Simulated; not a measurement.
# Bi: response to strain

Bi is deformed so: equal xx and yy strain of -3 %. What stress and forces result, by LAPW, PAW and all-electron datasets made for the crystal?

Method: DFT PBE, scalar-relativistic.

## Step 1: The system as given

The structure is monoclinic, space group C2/m (No. 12). Conventional cell: a = 6.673 Å, b = 6.111 Å, c = 3.300 Å, α = 90.00°, β = 110.41°, γ = 90.00°. Around Bi (site symmetry m) lie 6 Bi at 3.15 to 3.31 Å.

Structure file:

```cif
data_structure
_symmetry_space_group_name_H-M 'C2/m'
_symmetry_Int_Tables_number 12
_cell_length_a 6.6726
_cell_length_b 6.1108
_cell_length_c 3.3001
_cell_angle_alpha 90.000
_cell_angle_beta 110.412
_cell_angle_gamma 90.000
_cell_volume 126.11
loop_
_atom_site_label
_atom_site_type_symbol
_atom_site_symmetry_multiplicity
_atom_site_Wyckoff_symbol
_atom_site_fract_x
_atom_site_fract_y
_atom_site_fract_z
_atom_site_occupancy
Bi1 Bi 4 i 0.75180 0.50000 0.14900 1
```

The file gives the conventional cell by its symmetry; the runs use the cell typed in the input.

Atoms are numbered in the order of the input: Bi1, Bi2.

## Step 2: The deformed structure

Space group C2/m before, C2/m after.

## Step 3: Full-potential LAPW

The input, input.yaml:

```yaml
crystal:
  lattice:
    - [3.2361916, -2.963738, 0.0]
    - [3.2361916, 2.963738, 0.0]
    - [-1.1164506, 0.0, 3.09291]
  atoms:
    - { symbol: Bi, position: [0.2518, 0.2518, 0.149] }
    - { symbol: Bi, position: [0.7482, 0.7482, 0.851] }
kpoints:
  mp_grid: { grid: [8, 8, 11] }
  band_path:
    path:
      - [0.0, 0.0, 0.0]
      - [-0.4869981226, 0.4869981226, 0.0]
      - [-0.5130018774, -0.4869981226, 0.0]
      - [-0.5, -0.5, 0.0]
      - [0.0, 0.0, 0.0]
      - [-0.5, -0.5, 0.5]
      - [-0.6713891722, -0.3286108278, 0.5]
      - [-0.3286108278, 0.3286108278, 0.5]
      - [0.0, 0.0, 0.5]
    npoints: 5
scf:
  occupations: { method: fermi_dirac, width: 0.05 }
hamiltonian:
  xc: pbe
  pseudopotentials: { kind: all_electron, lapw: { basis_error: 0.00025 } }
output:
  forces: true
  stress: true
  eigenvalues: true
```

The run is started by

```
$ dft run input.yaml --threads 1 --pin off --max-ram 3072MiB --backend cpu --events-out ev --progress --plain --runs-dir out
```

The program printed, shortened:

```text
LAPW: plane waves up to 8.053 Å⁻¹, error target 2.5e-4 eV per atom; small_component_spin mean_spin; Bi in spheres of 1.534 Å, 37 of its electrons in bands, Dirac shells []
[...]
Pseudopotentials: kind: all_electron
Pseudopotential: Bi, LAPW, valence charge 37, Koelling and Harmon's equation, gaussian nucleus
Functional definition: PBE
[...]
Crystal: 2 atoms, lattice volume = 59.330 Å³
Basis set: ecut = 247.0926893658466 eV, 525 PW (Γ), exchange–correlation at level 2
Bands: 45, of which v1, the nominal top of the filled ones, is band 37 counted from 1 (36 counted from 0)
Symmetry: 4 space group operations
Space group: C2/m (ITA 12), of the structure as read, at distance tolerance 3.9e-5 Å
k-points: 201 of 704
[...]
SCF iter   1: F=—  HF=-1171411.655404 eV  |F-HF|=—  |Δ(HF+E_count)|=         —  Δρ=7.48e-3  dr2=2.57e-2  ethr=3.45e-5  ⟨swp⟩=3.1  Hψ=57353  notcnv=0
[...]
the basis was enlarged: its passes take 103.9 KiB over the memory plan, 1 of 1 planned eigensolver slots
[...]
SCF iter   7: F=-1171411.652513 eV  HF=-1171411.652513 eV  |F-HF|=1.86e-9  |Δ(HF+E_count)|=   1.08e-7  Δρ=2.88e-6  dr2=4.99e-9  ethr=1.15e-10  ⟨swp⟩=2.8  Hψ=26599  notcnv=0
[...]
NSCF: frozen V_eff on 41 k-points
SCF converged after 7 iterations
Free energy (F): -1171411.652513 eV
[...]
E sigma→0 (E₀):  -1171411.649018 eV
Entropy (-TS):   -0.006990 eV (-3.495 meV/atom)
Fermi energy:    16.789877 eV
[...]
--- Forces (eV/Å), atoms counted from 1 ---
  atom   1  Bi     0.01586346     0.00000000     0.05394596
  atom   2  Bi    -0.01586346     0.00000000    -0.05394596
[...]
--- Stress (GPa, compression-positive) ---
        9.908876       0.000000       0.600418
        0.000000       8.584948       0.000000
        0.600418       0.000000       7.613495
  P = ⅓ Tr σ = 8.7024 GPa (87.024 kbar)
--- Band table (eV; the first three rows and the last of 201) ---
[...]
```

Run time: 89 s. Hardware: 1 thread of Arm Neoverse V2, shared host; peak memory 0.93 GiB.

Read from it: pressure 8.70 GPa; no gap; largest force 0.056 eV/Å.

## Step 4: PAW with frozen cores

The input, input.yaml:

```yaml
crystal:
  lattice:
    - [3.2361916, -2.963738, 0.0]
    - [3.2361916, 2.963738, 0.0]
    - [-1.1164506, 0.0, 3.09291]
  atoms:
    - { symbol: Bi, position: [0.2518, 0.2518, 0.149] }
    - { symbol: Bi, position: [0.7482, 0.7482, 0.851] }
kpoints:
  mp_grid: { grid: [8, 8, 11] }
scf:
  occupations: { method: fermi_dirac, width: 0.05 }
hamiltonian:
  xc: pbe
  pseudopotentials: { kind: paw }
output:
  forces: true
  stress: true
  eigenvalues: true
  efg: { contact_densities: true }
```

The run is started by

```
$ dft run input.yaml --threads 1 --pin off --max-ram 3072MiB --backend cpu --events-out ev --progress --plain --runs-dir out
```

The program printed, shortened:

```text
Bi: output.efg is read without spin–orbit coupling, which moves field gradients at and beside such atoms by some per cent and up to a factor of two; PAW files take it under magnetization.noncollinear and magnetization.spin_orbit
[...]
Pseudopotentials: kind: paw
Pseudopotential: Bi, paw, valence charge 15, recommended cutoff 420 eV (normal)
Functional definition: PBE
[...]
Crystal: 2 atoms, lattice volume = 59.330 Å³
Basis set: ecut = 420 eV, 1155 PW (Γ), exchange–correlation on 60×60×48 points (8 copies of the dense FFT grid, shifted against one another)
Bands: 19, of which v1, the nominal top of the filled ones, is band 15 counted from 1 (14 counted from 0)
Symmetry: 4 space group operations
Space group: C2/m (ITA 12), of the structure as read, at distance tolerance 3.9e-5 Å
k-points: 201 of 704
[...]
  atom   1  Bi     0.01554910     0.00000000     0.05355864
  atom   2  Bi    -0.01554910     0.00000000    -0.05355864
[...]
--- Stress (GPa, compression-positive) ---
        9.884315       0.000000       0.597605
        0.000000       8.559907       0.000000
        0.597605       0.000000       7.591511
  P = ⅓ Tr σ = 8.6786 GPa (86.786 kbar)
--- PAW observables at the nuclei: V_zz in 10²¹ V/m², potentials from the cell's mean, atoms counted from 1 ---
  atom   1  Bi V_zz =   -13.097999   η = 0.1072   by run symmetry: allowed
            electrostatic potential = -17834.090373 V   contact ρ = 17906390.419574 e/Å³
  atom   2  Bi V_zz =   -13.097999   η = 0.1072   by run symmetry: allowed
            electrostatic potential = -17834.090373 V   contact ρ = 17906390.419574 e/Å³
--- Band table (eV; the first three rows and the last of 201) ---
  k-point 0: bands = ["-10.7106", "-10.5971", "-10.5663", "-10.5476", "-10.4265", "-10.3792", "-10.3545", "-10.3541", "-10.2927", "-10.1632", "-1.5449", "3.7641", "9.0403", "9.2832", "15.0981", "16.3139", "16.3963", "16.9501", "16.9679"]
[...]
```

It took 10 s on 1 thread of Arm Neoverse V2, shared host; peak memory 0.49 GiB.

In short: pressure 8.68 GPa; no gap; largest force 0.056 eV/Å; Vzz Bi1 -13.10 (η = 0.11) (10²¹ V/m²).

## Step 5: All-electron PAW on datasets made for the crystal

input.yaml, as its differences from that of step 4:

```diff
@@ -14,3 +14,3 @@
   xc: pbe
-  pseudopotentials: { kind: paw }
+  pseudopotentials: { kind: all_electron, datasets: crystal }
 output:
```

The run is started by

```
$ dft run input.yaml --threads 1 --pin off --max-ram 3072MiB --backend cpu --events-out ev --progress --plain --runs-dir out
```

The program printed, shortened:

```text
[...]
Bi: output.efg is read without spin–orbit coupling, which moves field gradients at and beside such atoms by some per cent and up to a factor of two; PAW files take it under magnetization.noncollinear and magnetization.spin_orbit
[...]
Pseudopotentials: kind: all_electron
Pseudopotential: Bi, paw, valence charge 15, recommended cutoff 260 eV (normal), Koelling and Harmon's equation, gaussian nucleus
Functional definition: PBE
[...]
Crystal: 2 atoms, lattice volume = 59.330 Å³
Basis set: ecut = 260 eV, 569 PW (Γ), exchange–correlation on 48×48×36 points (8 copies of the dense FFT grid, shifted against one another)
Bands: 19, of which v1, the nominal top of the filled ones, is band 15 counted from 1 (14 counted from 0)
Symmetry: 4 space group operations
Space group: C2/m (ITA 12), of the structure as read, at distance tolerance 3.9e-5 Å
k-points: 201 of 704
[...]
  atom   1  Bi     0.01584865     0.00000000     0.05394995
  atom   2  Bi    -0.01584865     0.00000000    -0.05394995
[...]
--- Stress (GPa, compression-positive) ---
        9.909094       0.000000       0.600543
        0.000000       8.585258       0.000000
        0.600543       0.000000       7.613595
  P = ⅓ Tr σ = 8.7026 GPa (87.026 kbar)
--- PAW observables at the nuclei: V_zz in 10²¹ V/m², potentials from the cell's mean, atoms counted from 1 ---
  atom   1  Bi V_zz =   -13.130085   η = 0.1079   by run symmetry: allowed
            electrostatic potential = -17833.992857 V   contact ρ = 17893892.833541 e/Å³
  atom   2  Bi V_zz =   -13.130085   η = 0.1079   by run symmetry: allowed
            electrostatic potential = -17833.992857 V   contact ρ = 17893892.833541 e/Å³
--- Band table (eV; the first three rows and the last of 201) ---
  k-point 0: bands = ["-6.3944", "-6.2798", "-6.2498", "-6.2302", "-6.1084", "-6.0636", "-6.0384", "-6.0365", "-5.9764", "-5.8474", "2.7754", "8.0843", "13.3610", "13.6027", "19.4198", "20.6331", "20.7160"]
[...]
```

Wall time 19 s (1 thread of Arm Neoverse V2, shared host); peak memory 0.62 GiB.

In short: pressure 8.70 GPa; no gap; largest force 0.056 eV/Å; Vzz Bi1 -13.13 (η = 0.11) (10²¹ V/m²).

## Step 6: Stress and forces compared

Stress (GPa, compression positive):

| method | xx | yy | zz | yz | xz | xy |
| --- | --- | --- | --- | --- | --- | --- |
| LAPW | 9.91 | 8.58 | 7.61 | 0.00 | 0.60 | 0.00 |
| PAW | 9.88 | 8.56 | 7.59 | 0.00 | 0.60 | 0.00 |
| crystal datasets | 9.91 | 8.59 | 7.61 | 0.00 | 0.60 | 0.00 |

Forces (eV/Å):

| atom | LAPW x | LAPW y | LAPW z | PAW x | PAW y | PAW z | crystal datasets x | crystal datasets y | crystal datasets z |
| --- | --- | --- | --- | --- | --- | --- | --- | --- | --- |
| Bi1 | 0.016 | 0.000 | 0.054 | 0.016 | 0.000 | 0.054 | 0.016 | 0.000 | 0.054 |
| Bi2 | -0.016 | 0.000 | -0.054 | -0.016 | 0.000 | -0.054 | -0.016 | 0.000 | -0.054 |

| method | pressure (GPa) | largest force (eV/Å) | Vzz Bi1 (10²¹ V/m²) | SCF cycles, all passes |
| --- | --- | --- | --- | --- |
| LAPW | 8.70 | 0.056 | – | 7 |
| PAW | 8.68 | 0.056 | -13.10 | 6 |
| crystal datasets | 8.70 | 0.056 | -13.13 | 8 |

## Step 7: Results

| quantity | value |
| --- | --- |
| pressure | LAPW 8.70, PAW 8.68, crystal datasets 8.70 GPa |
| largest shear or deviatoric stress (LAPW) | 1.21 GPa |

In words: The largest part of the stress beyond the pressure is 1.21 GPa in size, in the xx component; the atoms are carried along and not relaxed. No run of the undeformed cell stands beside it, so the pressure holds what the given cell had before the change. PAW: stress within 0.03 GPa of LAPW, forces within 1 meV/Å. Crystal datasets: stress within 0.01 GPa of LAPW, forces within 1 meV/Å. Spin-orbit coupling is left out, though the cell holds Bi; in elements this heavy it can shift bands and gaps by tenths of an eV.
